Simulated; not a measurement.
Crystal: TaB2Mo.

```
Ta Mo B
1.0
     3.12205    0.00000    0.00000
     0.00000    1.61160    4.28445
     0.00000   -1.61160    4.28445
Ta Mo B
1 1 2
Direct
  0.00000 0.14600 0.14600
  0.50000 0.85565 0.85565
  0.00000 0.43972 0.43972
  0.50000 0.55863 0.55863
```

The cell comes from a database or a generator and needn't be the stable form of this composition.

```yaml
Program: an electronic-structure code
Task: single point
Functional: PBEsol
Potentials_or_basis: built-in PAW
Cutoff: "420 eV (not typed: the program's choice for these potentials)"
k_mesh: 9 × 9 × 9
Occupations: fermi-dirac, width 0.05 eV
Spin: no spin polarisation
```

On this cell: pressure -4.5 GPa; largest force 0.021 eV/Å; band gap on the k mesh none (metal or under the smearing width).

The same run follows on a disturbed copy (atoms moved at random, drawn with an rms of 0.05 Å):

```
Ta Mo B
1.0
     3.12205    0.00000    0.00000
     0.00000    1.61160    4.28445
     0.00000   -1.61160    4.28445
Ta Mo B
1 1 2
Direct
  0.97928 0.12816 0.16027
  0.49946 0.86659 0.84981
  0.00863 0.45154 0.42343
  0.49862 0.56361 0.55963
```

Question: What changes?

Answer: The energy (extrapolated to zero smearing) moves by +26.8 meV/atom; pressure -3.2 GPa; largest force 1.794 eV/Å; band gap on the k mesh none (metal or under the smearing width).

Forces on the atoms (eV/Å):
```
Ta   0.965  1.393  0.589
Mo  -0.107 -0.291 -0.463
B   -0.427 -0.647  0.175
B   -0.430 -0.456 -0.301
```

Stress tensor (GPa, compression positive):
```
-3.13  0.78  0.68
 0.78 -2.63  2.10
 0.68  2.10 -3.97
```

Caveats: the PAW data sets come from PBE, with cores solved anew for the run's functional, which leaves a small shift of forces and pressure.

Time and hardware: of two timed runs behind this (PBEsol single point; inputs of 4 atoms), the shorter took 5.8 s of wall time and the longer 23 s, on one thread of Intel Xeon at 2.3 GHz. Launch command: `dft run input.yaml --threads 1 --pin off --max-ram 3584MiB --backend cpu --events-out ev --progress --plain --runs-dir out`. The hosts were shared with other jobs. The program was a development build.
